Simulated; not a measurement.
# Ionisation of Br⁺: one atom, several choices of relativity

Aim: the ionisation energy of Br⁺ ([Ar] 3d10 4s2 4p4) to Br²⁺ ([Ar] 3d10 4s2 4p3) for each choice of relativity, and which comes nearest the tabulated value.

The numbers are computed with a radial shooting solver on a logarithmic mesh, Libxc functionals (Kohn-Sham, PBE, spin-unpolarised, spherical densities), except any that are marked as measured or tabulated.

## Step 1: What is computed

- element: bromine (Z = 35)
- charge: +1
- electrons: 34
- configuration: [Ar] 3d10 4s2 4p4
- ion: Br²⁺, [Ar] 3d10 4s2 4p3
- choices: non-relativistic; scalar-relativistic; Dirac, 2j+1 shares; Dirac, low j first; scalar-relativistic, finite nucleus; Dirac, 2j+1 shares, finite nucleus; Dirac, c × 1.25; Dirac, c × 5; Dirac, c × 0.85

## Step 2: non-relativistic: Br⁺

The run's settings:

```text
Z 35
configuration [Ar] 3d10 4s2 4p4
relativity non-relativistic
functional pbe,pbe
spin unpolarised
nucleus point
```

## Step 3: non-relativistic: Br²⁺

The run's settings:

```text
Z 35
configuration [Ar] 3d10 4s2 4p3
relativity non-relativistic
functional pbe,pbe
spin unpolarised
nucleus point
```

## Step 4: scalar-relativistic: Br⁺

The run's settings:

```text
Z 35
configuration [Ar] 3d10 4s2 4p4
relativity scalar-relativistic
functional pbe,pbe
spin unpolarised
nucleus point
c 137.035999084
```

## Step 5: scalar-relativistic: Br²⁺

The run's settings:

```text
Z 35
configuration [Ar] 3d10 4s2 4p3
relativity scalar-relativistic
functional pbe,pbe
spin unpolarised
nucleus point
c 137.035999084
```

## Step 6: Dirac, 2j+1 shares: Br⁺

The run's settings:

```text
Z 35
configuration [Ar] 3d10 4s2 4p4
relativity Dirac
functional pbe,pbe
spin unpolarised
j_filling average
nucleus point
c 137.035999084
```

## Step 7: Dirac, 2j+1 shares: Br²⁺

Settings, as their differences from step 6:

```diff
@@ -1,3 +1,3 @@
 Z 35
-configuration [Ar] 3d10 4s2 4p4
+configuration [Ar] 3d10 4s2 4p3
 relativity Dirac
```

## Step 8: Dirac, low j first: Br⁺

The run's settings:

```text
Z 35
configuration [Ar] 3d10 4s2 4p4
relativity Dirac
functional pbe,pbe
spin unpolarised
j_filling energy
nucleus point
c 137.035999084
```

## Step 9: Dirac, low j first: Br²⁺

Settings, as their differences from step 8:

```diff
@@ -1,3 +1,3 @@
 Z 35
-configuration [Ar] 3d10 4s2 4p4
+configuration [Ar] 3d10 4s2 4p3
 relativity Dirac
```

## Step 10: scalar-relativistic, finite nucleus: Br⁺

The run's settings:

```text
Z 35
configuration [Ar] 3d10 4s2 4p4
relativity scalar-relativistic
functional pbe,pbe
spin unpolarised
nucleus finite rms 4.1629 fm
c 137.035999084
```

## Step 11: scalar-relativistic, finite nucleus: Br²⁺

The run's settings:

```text
Z 35
configuration [Ar] 3d10 4s2 4p3
relativity scalar-relativistic
functional pbe,pbe
spin unpolarised
nucleus finite rms 4.1629 fm
c 137.035999084
```

## Step 12: Dirac, 2j+1 shares, finite nucleus: Br⁺

The run's settings:

```text
Z 35
configuration [Ar] 3d10 4s2 4p4
relativity Dirac
functional pbe,pbe
spin unpolarised
j_filling average
nucleus finite rms 4.1629 fm
c 137.035999084
```

## Step 13: Dirac, 2j+1 shares, finite nucleus: Br²⁺

Settings, as their differences from step 12:

```diff
@@ -1,3 +1,3 @@
 Z 35
-configuration [Ar] 3d10 4s2 4p4
+configuration [Ar] 3d10 4s2 4p3
 relativity Dirac
```

## Step 14: Dirac, c × 1.25: Br⁺

The run's settings:

```text
Z 35
configuration [Ar] 3d10 4s2 4p4
relativity Dirac
functional pbe,pbe
spin unpolarised
j_filling average
nucleus point
c 171.295
```

## Step 15: Dirac, c × 1.25: Br²⁺

The run's settings:

```text
Z 35
configuration [Ar] 3d10 4s2 4p3
relativity Dirac
functional pbe,pbe
spin unpolarised
j_filling average
nucleus point
c 171.295
```

## Step 16: Dirac, c × 5: Br⁺

The run's settings:

```text
Z 35
configuration [Ar] 3d10 4s2 4p4
relativity Dirac
functional pbe,pbe
spin unpolarised
j_filling average
nucleus point
c 685.18
```

## Step 17: Dirac, c × 5: Br²⁺

The run's settings:

```text
Z 35
configuration [Ar] 3d10 4s2 4p3
relativity Dirac
functional pbe,pbe
spin unpolarised
j_filling average
nucleus point
c 685.18
```

## Step 18: Dirac, c × 0.85: Br⁺

The run's settings:

```text
Z 35
configuration [Ar] 3d10 4s2 4p4
relativity Dirac
functional pbe,pbe
spin unpolarised
j_filling average
nucleus point
c 116.4806
```

## Step 19: Dirac, c × 0.85: Br²⁺

Settings, as their differences from step 18:

```diff
@@ -1,3 +1,3 @@
 Z 35
-configuration [Ar] 3d10 4s2 4p4
+configuration [Ar] 3d10 4s2 4p3
 relativity Dirac
```

Q: Predict the outcome of this session. Wanted: for each run, relativity; E(Br⁺); Δ-SCF; −ε(HOMO); <r> HOMO; error.

As calculated:

```
                         relativity  E(Br⁺) (hartree)  Δ-SCF (eV)  −ε(HOMO) (eV)  <r> HOMO (bohr)  error (eV)
                   non-relativistic       -2573.31409      22.757         17.482            1.969       +1.17
                scalar-relativistic       -2605.95140      22.761         17.471            1.962       +1.17
                 Dirac, 2j+1 shares       -2606.12951      22.767         17.284            1.974       +1.18
                 Dirac, low j first       -2606.14345      22.499         17.233            1.976       +0.91
scalar-relativistic, finite nucleus       -2605.93089      22.761         17.471            1.962       +1.17
 Dirac, 2j+1 shares, finite nucleus       -2606.10898      22.767         17.284            1.974       +1.18
                    Dirac, c × 1.25       -2594.07038      22.763         17.356            1.972       +1.17
                       Dirac, c × 5       -2574.58678      22.757         17.474            1.969       +1.17
                    Dirac, c × 0.85       -2619.31839      22.772         17.205            1.976       +1.18
```

**Reading.** The NIST Atomic Spectra Database lists 21.591 eV (measured). Nearest is Dirac, low j first (+0.91 eV off), farthest Dirac, 2j+1 shares, finite nucleus (+1.18 eV). Runs with a scaled speed of light are not ranked. The ionisation energies span 0.27 eV, the total energies of Br⁺ 1252 eV (scaled speeds of light included): most of the change in the total cancels in the difference. From the non-relativistic level to Dirac, 2j+1 shares, finite nucleus the 1s level goes from -13099.2 to -13324.6 eV and the ionisation energy moves by +0.01 eV. Levels marked c × scale the speed of light and are no model of nature. Spin polarisation and multiplet splitting of open shells are left out at every level.

**Sources of the measured values.**

NIST Atomic Spectra Database reports: ionisation energy of Br⁺ 21.591 eV.

Run times: 18 timed runs behind this needed 0.07 to 0.1 s of wall time each (median 0.095 s), on one thread (processor not recorded).
